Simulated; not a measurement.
# Nd3H: what a guessed cell relaxes into

The task: take a trial cell of Nd3H to zero force and stress.

Method: DFT PBE, scalar-relativistic, plane waves, PAW; 4f electrons in the core of a trivalent norm-conserving potential.

### 1 The structure to begin with

Symmetry: P4/mmm, No. 123, tetragonal system. The conventional cell has a = 4.704 Å, b = 4.704 Å, c = 4.417 Å, α = 90.00°, β = 90.00°, γ = 90.00°. Nd (site symmetry mmm) is surrounded by 8 Nd at 3.23 to 3.33 Å and 4 H at 3.23 Å. Nd (site symmetry 4/mmm) has 8 Nd at 3.23 Å and 4 H at 3.33 Å in its first shell of neighbours. Around H (site symmetry 4/mmm) lie 12 Nd at 3.23 to 3.33 Å.

Coordinates:

```
CELL_PARAMETERS angstrom
4.70433 0.00000 0.00000
0.00000 4.70433 0.00000
0.00000 0.00000 4.41738
ATOMIC_POSITIONS crystal
Nd 0.00000 0.50000 0.00000
Nd 0.50000 0.00000 0.00000
Nd 0.00000 0.00000 0.50000
H 0.50000 0.50000 0.50000
```

The cell is invented: species swapped into a database cell of Fe3Pt (P4/mmm, No. 123), with Nd on the Fe sites and H on the Pt sites. Its size is a rough estimate.

### 2 Probe: one point on a coarse mesh

input.yaml

```yaml
crystal:
  lattice:
    - [4.70432921, 0.0, 0.0]
    - [0.0, 4.70432921, 0.0]
    - [0.0, 0.0, 4.4173789]
  atoms:
    - { symbol: Nd, position: [0.0, 0.5, 0.0] }
    - { symbol: Nd, position: [0.5, 0.0, 0.0] }
    - { symbol: Nd, position: [0.0, 0.0, 0.5] }
    - { symbol: H, position: [0.5, 0.5, 0.5] }
basis:
  ecutwfc: 660
kpoints:
  mp_grid: { grid: [4, 4, 4] }
hamiltonian:
  xc: pbe
  pseudopotentials:
    kind: paw
    paw: { Nd: "pseudopotentials/pbe/nc/lanthanide_3plus/Nd.nc.paw" }
scf:
  occupations: { method: gaussian, width: 0.1 }
  lower_state_search: "off"
output:
  forces: true
  stress: true
  eigenvalues: true
```

Started as:

```console
$ dft run input.yaml --threads 1 --pin off --max-ram 2560MiB --backend cpu --events-out ev --progress --plain --runs-dir out
```

What it wrote, cut to the lines that bear on the results:

```text
[...]
SCF converged after 8 iterations
Free energy (F): -3133.380602 eV
[...]
E sigma→0 (E₀):  -3133.366216 eV
Entropy (-TS):   -0.028772 eV (-7.193 meV/atom)
Fermi energy:    11.587956 eV
[...]
--- Forces (eV/Å), atoms counted from 1 ---
  atom   1  Nd     0.00000000     0.00000000     0.00000000
  atom   2  Nd     0.00000000     0.00000000     0.00000000
  atom   3  Nd    -0.00000000     0.00000000     0.00000000
  atom   4  H      0.00000000     0.00000000     0.00000000
[...]
--- Stress (GPa, compression-positive) ---
        4.705835       0.000000       0.000000
        0.000000       4.705835       0.000000
        0.000000       0.000000       4.708612
  P = ⅓ Tr σ = 4.7068 GPa (47.068 kbar)
--- Band table (eV; the first three rows and the last of 18) ---
  k-point 0: bands = ["-26.2830", "-25.8651", "-25.7457", "-8.1802", "-8.1802", "-8.1025", "-7.0416", "-6.9863", "-6.9863", "-6.3310", "-6.3310", "-6.3119", "6.6637", "8.2582", "10.2980", "10.3050", "10.4511", "10.4511", "10.5121", "13.8255", "15.3926"]
[...]
```

Run time: 5.6 s. Hardware: 1 thread of Intel Xeon at 2.70GHz, shared host; peak memory 0.37 GiB.

From the probe: pressure 4.7 GPa, largest force 0.00 eV/Å, gap on this mesh none (metal). A cheap, loose relaxation comes first.

### 3 Rough relaxation on the coarse mesh

input.yaml, as its differences from that of step 2:

```diff
@@ -26 +26,6 @@
   eigenvalues: true
+relax:
+  adjacent_minimum: "off"
+  f_tol: 0.04
+  max_steps: 70
+  cell: { stress_tol: 0.4 }
```

Started as:

```console
$ dft run input.yaml --threads 1 --pin off --max-ram 2560MiB --backend cpu --events-out ev --progress --plain --runs-dir out
```

What it wrote:

```text
Warning: RAYON_NUM_THREADS=1 ignored (pool sized by the plan → 1); use --threads N
Nd: read from a norm-conserving record beside PAW files; such a site has no one-centre terms, and under a hybrid no exact exchange with its core (scaled_semilocal), whatever hamiltonian.pseudopotentials.frozen_core_exchange says
Engine: dft, x86_64-unknown-linux-gnu
Pseudopotentials: kind: paw
Pseudopotential: Nd, nc, valence charge 11, recommended cutoff 653.07327 eV (normal), <dir>
Pseudopotential: H, paw, valence charge 1, recommended cutoff 420 eV (normal), H.paw
Functional definition: PBE
  parameter kappa = 0.804
  parameter beta = 0.06672455060314922
  exchange = pbe_x(kappa = kappa, mu = beta*pi^2/3)
  correlation = pbe_c(beta = beta)
Crystal: 4 atoms, lattice volume = 97.760 Å³
Basis set: ecut = 660 eV, 3759 PW (Γ), exchange–correlation on 80×80×80 points (8 copies of the dense FFT grid, shifted against one another)
Bands: 21, of which v1, the nominal top of the filled ones, is band 17 counted from 1 (16 counted from 0)
Symmetry: 16 space group operations
Space group: P4/mmm (ITA 123), of the structure as read, at distance tolerance 4.6e-5 Å
k-points: 18 of 64
Non-local potential: Nd, projectors of the file, l = 0: 2, l = 1: 2, l = 2: 2, l = 3: 1
Non-local potential: H, projectors of the file, l = 0: 2, l = 1: 1
PAW form: soft (Blöchl's): semilocal exchange-correlation on the pseudo side does not see the compensation charge
PAW one-centre angular grid: H, 110 points (default); XC on 64 Gauss nodes
Initial density: superposition of atomic densities (chi_scale 0.1, normalization cell, long waves kept (reshape's long-wave potential 0.01 eV rms))
Initial wavefunctions: pseudopotential atomic-orbital guess
Functional: x = pbe(κ = 0.804, μ = 0.2195149727645171), c = pbe(β = 0.06672455060314922)
SCF iter   1: F=—  HF=-3134.243503 eV  |F-HF|=—  |Δ(HF+E_count)|=         —  Δρ=3.33e-2  dr2=3.40e0  ethr=3.10e-3  ⟨swp⟩=4.9  Hψ=1487  notcnv=0
preconditioner: auto → Kerker (q_TF=auto, 2.288 Å⁻¹)  [metal: Δε(μ)=0.038 eV  Ē_g=2.622 eV  σ=0.100 eV  W_gap=0.21  n_scr=18 (ndim 8)  ℏωp=11.9 eV  f_vac=0.000  D(μ)=4.42/eV (n_scr^D=32)]
SCF iter   2: F=—  HF=-3133.658929 eV  |F-HF|=—  |Δ(HF+E_count)|=   5.85e-1  Δρ=1.85e-2  dr2=1.09e0  ethr=3.10e-3  ⟨swp⟩=2.0  Hψ=562  notcnv=0  defer=4
SCF iter   3: F=—  HF=-3133.385128 eV  |F-HF|=—  |Δ(HF+E_count)|=   2.74e-1  Δρ=3.93e-3  dr2=2.76e-2  ethr=3.10e-3  ⟨swp⟩=2.3  Hψ=532  notcnv=0  defer=5
SCF iter   4: F=—  HF=-3133.380477 eV  |F-HF|=—  |Δ(HF+E_count)|=   4.65e-3  Δρ=1.08e-3  dr2=1.00e-3  ethr=8.13e-5  ⟨swp⟩=2.8  Hψ=867  notcnv=0  defer=1
SCF iter   5: F=—  HF=-3133.380583 eV  |F-HF|=—  |Δ(HF+E_count)|=   1.05e-4  Δρ=2.30e-4  dr2=4.89e-5  ethr=2.95e-6  ⟨swp⟩=2.1  Hψ=538  notcnv=0  defer=1
SCF iter   6: F=—  HF=-3133.380601 eV  |F-HF|=—  |Δ(HF+E_count)|=   1.89e-5  Δρ=5.15e-5  dr2=2.97e-6  ethr=1.44e-7  ⟨swp⟩=2.3  Hψ=582  notcnv=0  defer=1
SCF iter   7: F=—  HF=-3133.380602 eV  |F-HF|=—  |Δ(HF+E_count)|=   3.69e-7  Δρ=9.64e-6  dr2=1.03e-7  ethr=8.74e-9  ⟨swp⟩=2.1  Hψ=480  notcnv=0  defer=1
SCF iter   8: F=-3133.380602 eV  HF=-3133.380602 eV  |F-HF|=3.61e-10  |Δ(HF+E_count)|=   5.19e-9  Δρ=2.36e-6  dr2=4.92e-9  ethr=2.94e-10  ⟨swp⟩=6.5  Hψ=1716  notcnv=0
SCF 1 converged in 8 iterations: F = -3133.380602 eV  dr2 = 4.92e-9
relax step   1: F+E_penalty+E_count = -3133.38060183 eV  Δ(F+E_penalty+E_count) = +0.000e0 eV  max|allowed force component| = 1.201e-29 eV/Å  Δτ_max = 0.0000 Å  P = +4.707 GPa  Ω = 97.760 Å³  (8 SCF iters, dr2 threshold 1.00e-7 eV, accepted)
Crystal: 4 atoms, lattice volume = 112.242 Å³
Basis set: ecut = 660 eV, 4335 PW (Γ), exchange–correlation on 80×80×80 points (8 copies of the dense FFT grid, shifted against one another)
Initial density: handed on by an earlier stage of this run
Initial wavefunctions: those handed on with the density
iter 1 solved again at ethr=4.91e-4 eV; its pass at ethr=3.10e-3 eV (dr2=1.67e-1 eV) is discarded
SCF iter   1: F=—  HF=-3133.599614 eV  |F-HF|=—  |Δ(HF+E_count)|=         —  Δρ=7.02e-3  dr2=1.63e-1  ethr=4.91e-4  ⟨swp⟩=1.0  Hψ=2578  notcnv=0
preconditioner: auto → Kerker (q_TF=auto, 2.236 Å⁻¹)  [metal: Δε(μ)=0.075 eV  Ē_g=2.352 eV  σ=0.100 eV  W_gap=0.39  n_scr=18 (ndim 8)  ℏωp=11.1 eV  f_vac=0.000  D(μ)=4.80/eV (n_scr^D=32)]
SCF iter   2: F=—  HF=-3133.570990 eV  |F-HF|=—  |Δ(HF+E_count)|=   2.86e-2  Δρ=4.30e-3  dr2=6.59e-2  ethr=4.79e-4  ⟨swp⟩=1.6  Hψ=388  notcnv=0
SCF iter   3: F=—  HF=-3133.553666 eV  |F-HF|=—  |Δ(HF+E_count)|=   1.73e-2  Δρ=1.13e-3  dr2=1.77e-3  ethr=1.94e-4  ⟨swp⟩=2.4  Hψ=646  notcnv=0
SCF iter   4: F=—  HF=-3133.553560 eV  |F-HF|=—  |Δ(HF+E_count)|=   1.06e-4  Δρ=2.86e-4  dr2=1.02e-4  ethr=5.21e-6  ⟨swp⟩=2.2  Hψ=804  notcnv=0
SCF iter   5: F=—  HF=-3133.553583 eV  |F-HF|=—  |Δ(HF+E_count)|=   2.37e-5  Δρ=7.99e-5  dr2=5.06e-6  ethr=2.99e-7  ⟨swp⟩=2.0  Hψ=511  notcnv=0
SCF iter   6: F=-3133.553586 eV  HF=-3133.553586 eV  |F-HF|=1.92e-8  |Δ(HF+E_count)|=   2.12e-6  Δρ=9.70e-6  dr2=1.44e-7  ethr=1.18e-9  ⟨swp⟩=8.3  Hψ=2109  notcnv=0
SCF 2 converged in 6 iterations: F = -3133.553586 eV  dr2 = 1.44e-7
relax step   2: F+E_penalty+E_count = -3133.55358557 eV  Δ(F+E_penalty+E_count) = -1.730e-1 eV  max|allowed force component| = 8.505e-30 eV/Å  Δτ_max = 0.0000 Å  P = -0.393 GPa  Ω = 112.242 Å³  energy of the carried Pulay correction = -3.780e-4 eV  (6 SCF iters, dr2 threshold 4.00e-7 eV, accepted)
Crystal: 4 atoms, lattice volume = 110.980 Å³
Basis set: ecut = 660 eV, 4263 PW (Γ), exchange–correlation on 80×80×80 points (8 copies of the dense FFT grid, shifted against one another)
iter 1 solved again at ethr=2.06e-6 eV; its pass at ethr=3.10e-3 eV (dr2=7.01e-4 eV) is discarded
SCF iter   1: F=—  HF=-3133.555709 eV  |F-HF|=—  |Δ(HF+E_count)|=         —  Δρ=5.25e-4  dr2=8.13e-4  ethr=2.06e-6  ⟨swp⟩=2.9  Hψ=2530  notcnv=0
preconditioner: auto → Kerker (q_TF=auto, 2.240 Å⁻¹)  [metal: Δε(μ)=0.061 eV  Ē_g=2.353 eV  σ=0.100 eV  W_gap=0.32  n_scr=18 (ndim 8)  ℏωp=11.1 eV  f_vac=0.000  D(μ)=4.87/eV (n_scr^D=32)]
SCF iter   2: F=—  HF=-3133.555569 eV  |F-HF|=—  |Δ(HF+E_count)|=   1.40e-4  Δρ=2.94e-4  dr2=3.15e-4  ethr=2.06e-6  ⟨swp⟩=1.7  Hψ=390  notcnv=0
SCF iter   3: F=—  HF=-3133.555481 eV  |F-HF|=—  |Δ(HF+E_count)|=   8.80e-5  Δρ=7.27e-5  dr2=9.68e-6  ethr=9.26e-7  ⟨swp⟩=2.0  Hψ=434  notcnv=0
SCF iter   4: F=-3133.555480 eV  HF=-3133.555480 eV  |F-HF|=3.12e-8  |Δ(HF+E_count)|=   5.48e-7  Δρ=1.79e-5  dr2=3.31e-7  ethr=1.18e-9  ⟨swp⟩=5.3  Hψ=2103  notcnv=0
SCF 3 converged in 4 iterations: F = -3133.555480 eV  dr2 = 3.31e-7
relax step   3: F+E_penalty+E_count = -3133.55548005 eV  Δ(F+E_penalty+E_count) = -1.894e-3 eV  max|allowed force component| = 1.270e-28 eV/Å  Δτ_max = 0.0000 Å  P = -0.065 GPa  Ω = 110.980 Å³  energy of the carried Pulay correction = -3.472e-4 eV  (4 SCF iters, dr2 threshold 4.00e-7 eV, accepted)
Basis set: ecut = 660 eV, 4263 PW (Γ), exchange–correlation on 90×90×80 points (8 copies of the dense FFT grid, shifted against one another)
Initial wavefunctions: pseudopotential atomic-orbital guess (no wavefunctions were taken with the density)
iter 1 solved again at ethr=1.76e-7 eV; its pass at ethr=3.10e-3 eV (dr2=5.98e-5 eV) is discarded
SCF iter   1: F=—  HF=-3133.556010 eV  |F-HF|=—  |Δ(HF+E_count)|=         —  Δρ=4.53e-5  dr2=5.16e-7  ethr=1.76e-7  ⟨swp⟩=3.6  Hψ=2732  notcnv=0
preconditioner: auto → Kerker (q_TF=auto, 2.240 Å⁻¹)  [metal: Δε(μ)=0.064 eV  Ē_g=2.354 eV  σ=0.100 eV  W_gap=0.34  n_scr=18 (ndim 8)  ℏωp=11.1 eV  f_vac=0.000  D(μ)=4.86/eV (n_scr^D=32)]
SCF iter   2: F=—  HF=-3133.555964 eV  |F-HF|=—  |Δ(HF+E_count)|=   4.59e-5  Δρ=2.43e-5  dr2=1.79e-7  ethr=1.52e-9  ⟨swp⟩=2.1  Hψ=657  notcnv=0
SCF iter   3: F=—  HF=-3133.555965 eV  |F-HF|=—  |Δ(HF+E_count)|=   1.11e-6  Δρ=2.36e-6  dr2=5.33e-9  ethr=5.26e-10  ⟨swp⟩=2.0  Hψ=675  notcnv=0
SCF iter   4: F=-3133.555965 eV  HF=-3133.555965 eV  |F-HF|=4.64e-11  |Δ(HF+E_count)|=   7.64e-9  Δρ=5.29e-7  dr2=3.17e-10  ethr=7.53e-12  ⟨swp⟩=5.9  Hψ=1586  notcnv=0
SCF 4 converged in 4 iterations: F = -3133.555965 eV  dr2 = 3.17e-10
relax step   4: F+E_penalty+E_count = -3133.55596532 eV  Δ(F+E_penalty+E_count) = -4.853e-4 eV  max|allowed force component| = 1.301e-28 eV/Å  Δτ_max = 0.0000 Å  P = -0.053 GPa  Ω = 110.980 Å³  stress off target by 9.11e-2 GPa  SCF on the basis re-selected at this cell (its energy is not comparable with the rows above)  (4 SCF iters)
basis re-selected at this cell: Δ(F+E_penalty+E_count) = -4.853e-4 eV, ΔP = +0.012 GPa vs the last step (what re-selecting the basis moved, of the pressure what is left beyond the Pulay correction that the steps carried, after the strain that the cell walked since its last selection, with what the two solves' SCF thresholds leave and, on support functions, any second-order correction that the steps lacked; it is no measure of the basis error at this ecutwfc). The dense FFT grid was sized anew with the basis: this SCF ran on 45×45×40 points, the steps before it on 40×40×40, so part of this shift can come from that change (see relax.cell in the input reference). This SCF's stress stands 9.11e-2 GPa from its target on what of the cell is left free (relax.cell.stress_tol is 4.00e-1 GPa) and its largest allowed force component is 1.30e-28 eV/Å (relax.f_tol is 4.00e-2 eV/Å): within both
SCF converged after 4 iterations
Free energy (F): -3133.555965 eV
Harris-Foulkes:  -3133.555965 eV  (|F-HF|=4.64e-11)
Internal energy: -3133.531659 eV  (E = F + TS)
E sigma→0 (E₀):  -3133.543812 eV
Entropy (-TS):   -0.024306 eV (-6.077 meV/atom)
Fermi energy:    10.008894 eV
--- Per-component energies (eV) ---
  E_band       = -242.005179
  E_kinetic    = 738.017252
  E_local      = -1451.870109  (includes V_loc(G=0)·N_el)
  E_nonlocal   = 157.984491
  E_hartree    = 432.415519
  E_xc         = -771.780901
  E_vxc        = -550.544425  (∫ρ·V_xc dr)
  E_paw        = -0.343185  (= ΣΔE_a)
  E_vpaw       = -0.423415  (= ΣTr[D̂ρ^β])
  E_aug_tail   = -0.000002  (compensation charges beyond the density's cutoff)
  E_ewald      = -2237.954724
  E_smearing   = -0.024306  (= −TS)
  E_closure    = 0.000000  (closes the sum)
  Σ components = -3133.555965   (vs F -3133.555965, Δ=0.00e0)
--- Forces (eV/Å), atoms counted from 1 ---
  atom   1  Nd     0.00000000     0.00000000     0.00000000
  atom   2  Nd     0.00000000     0.00000000    -0.00000000
  atom   3  Nd    -0.00000000     0.00000000     0.00000000
  atom   4  H     -0.00000000     0.00000000     0.00000000
  max |Σ_I F_I| component: 1.68e-28 eV/Å
--- Stress (GPa, compression-positive) ---
       -0.091150       0.000000       0.000000
        0.000000      -0.091150       0.000000
        0.000000       0.000000       0.024234
  P = ⅓ Tr σ = -0.0527 GPa (-0.527 kbar)
--- Band table (eV; the first three rows and the last of 18) ---
  k-point 0: bands = ["-28.0002", "-27.7545", "-27.6407", "-9.6748", "-9.6748", "-9.6169", "-8.8942", "-8.8476", "-8.8476", "-8.3502", "-8.3502", "-8.3152", "5.3732", "6.9910", "8.8915", "8.9620", "9.0781", "9.0879", "9.0879", "11.7648", "13.4148"]
  k-point 1: bands = ["-27.9636", "-27.7535", "-27.6780", "-9.5577", "-9.5577", "-9.4770", "-8.9273", "-8.8735", "-8.8735", "-8.5519", "-8.4713", "-8.4713", "5.8975", "7.6462", "9.0956", "9.2038", "9.5947", "9.5947", "9.6556", "11.2722", "12.3727"]
  k-point 2: bands = ["-27.9132", "-27.7525", "-27.7290", "-9.3857", "-9.3857", "-9.1713", "-8.9601", "-8.9536", "-8.9536", "-8.9517", "-8.5928", "-8.5928", "6.6898", "8.1350", "8.9671", "9.5276", "10.3925", "10.3925", "10.9171", "11.7151", "11.7151"]
  k-point 17: bands = ["-27.8313", "-27.8313", "-27.7265", "-10.0930", "-9.6083", "-9.6083", "-9.5032", "-8.5210", "-8.4814", "-8.3605", "-8.3605", "-8.2448", "6.1360", "8.5459", "8.5459", "8.7733", "10.9681", "11.5350", "11.5350", "12.0491", "12.5695"]
--- Relaxed structure (3 steps of the walk, 3 accepted, 1 SCFs on fresh bases) ---
  F+E_penalty+E_count = -3133.55596532 eV   max|allowed force component| = 1.301e-28 eV/Å   (the final SCF, on the basis selected at the relaxed cell)
  cell:  # Å, volume = 110.9800 Å³
    - [4.901957402388808, 1.9667606183122867e-33, 0.0]
    - [1.5734084946498295e-33, 4.901957402388808, 0.0]
    - [0.0, 0.0, 4.618551978361826]
  atoms:
    - { symbol: Nd, position: [1.1474260873371016e-35, 0.5, 0.0] }
    - { symbol: Nd, position: [0.5, -9.995000760777543e-39, 0.0] }
    - { symbol: Nd, position: [-1.12343808551124e-35, 2.9985002282328475e-38, 0.5000000000000001] }
    - { symbol: H, position: [0.5, 0.5, 0.5000000000000001] }
```

Wall time 24 s (1 thread of Intel Xeon at 2.70GHz, shared host); peak memory 0.42 GiB.

The steps of the relaxation:

| step | E - E(step 1) (eV/cell) | largest force component (eV/Å) | pressure (GPa) | volume (Å³) |
| --- | --- | --- | --- | --- |
| 1 | 0.0000 | 0.0000 | 4.71 | 97.76 |
| 2 | -0.1730 | 0.0000 | -0.39 | 112.24 |
| 3 | -0.1749 | 0.0000 | -0.06 | 110.98 |
| 4 | -0.1754 | 0.0000 | -0.05 | 110.98 |

Step 1 is the start. Step 4 repeats the geometry before it on a plane-wave basis chosen anew for that cell, so its energy need not be comparable with the rows above.

|  | before | after | change |
| --- | --- | --- | --- |
| a (Å) | 4.704 | 4.902 | +4.2 % |
| b (Å) | 4.704 | 4.902 | +4.2 % |
| c (Å) | 4.417 | 4.619 | +4.6 % |
| volume (Å³/atom) | 24.44 | 27.75 | +13.5 % |
| shortest distance (Å) | 3.227 | 3.367 | +4.4 % |
| space group (0.01 Å) | P4/mmm | P4/mmm | same |

Forces and stress were held to the start's 16 operations: a distortion of lower symmetry was not tested.

[end of part 1 of 3]
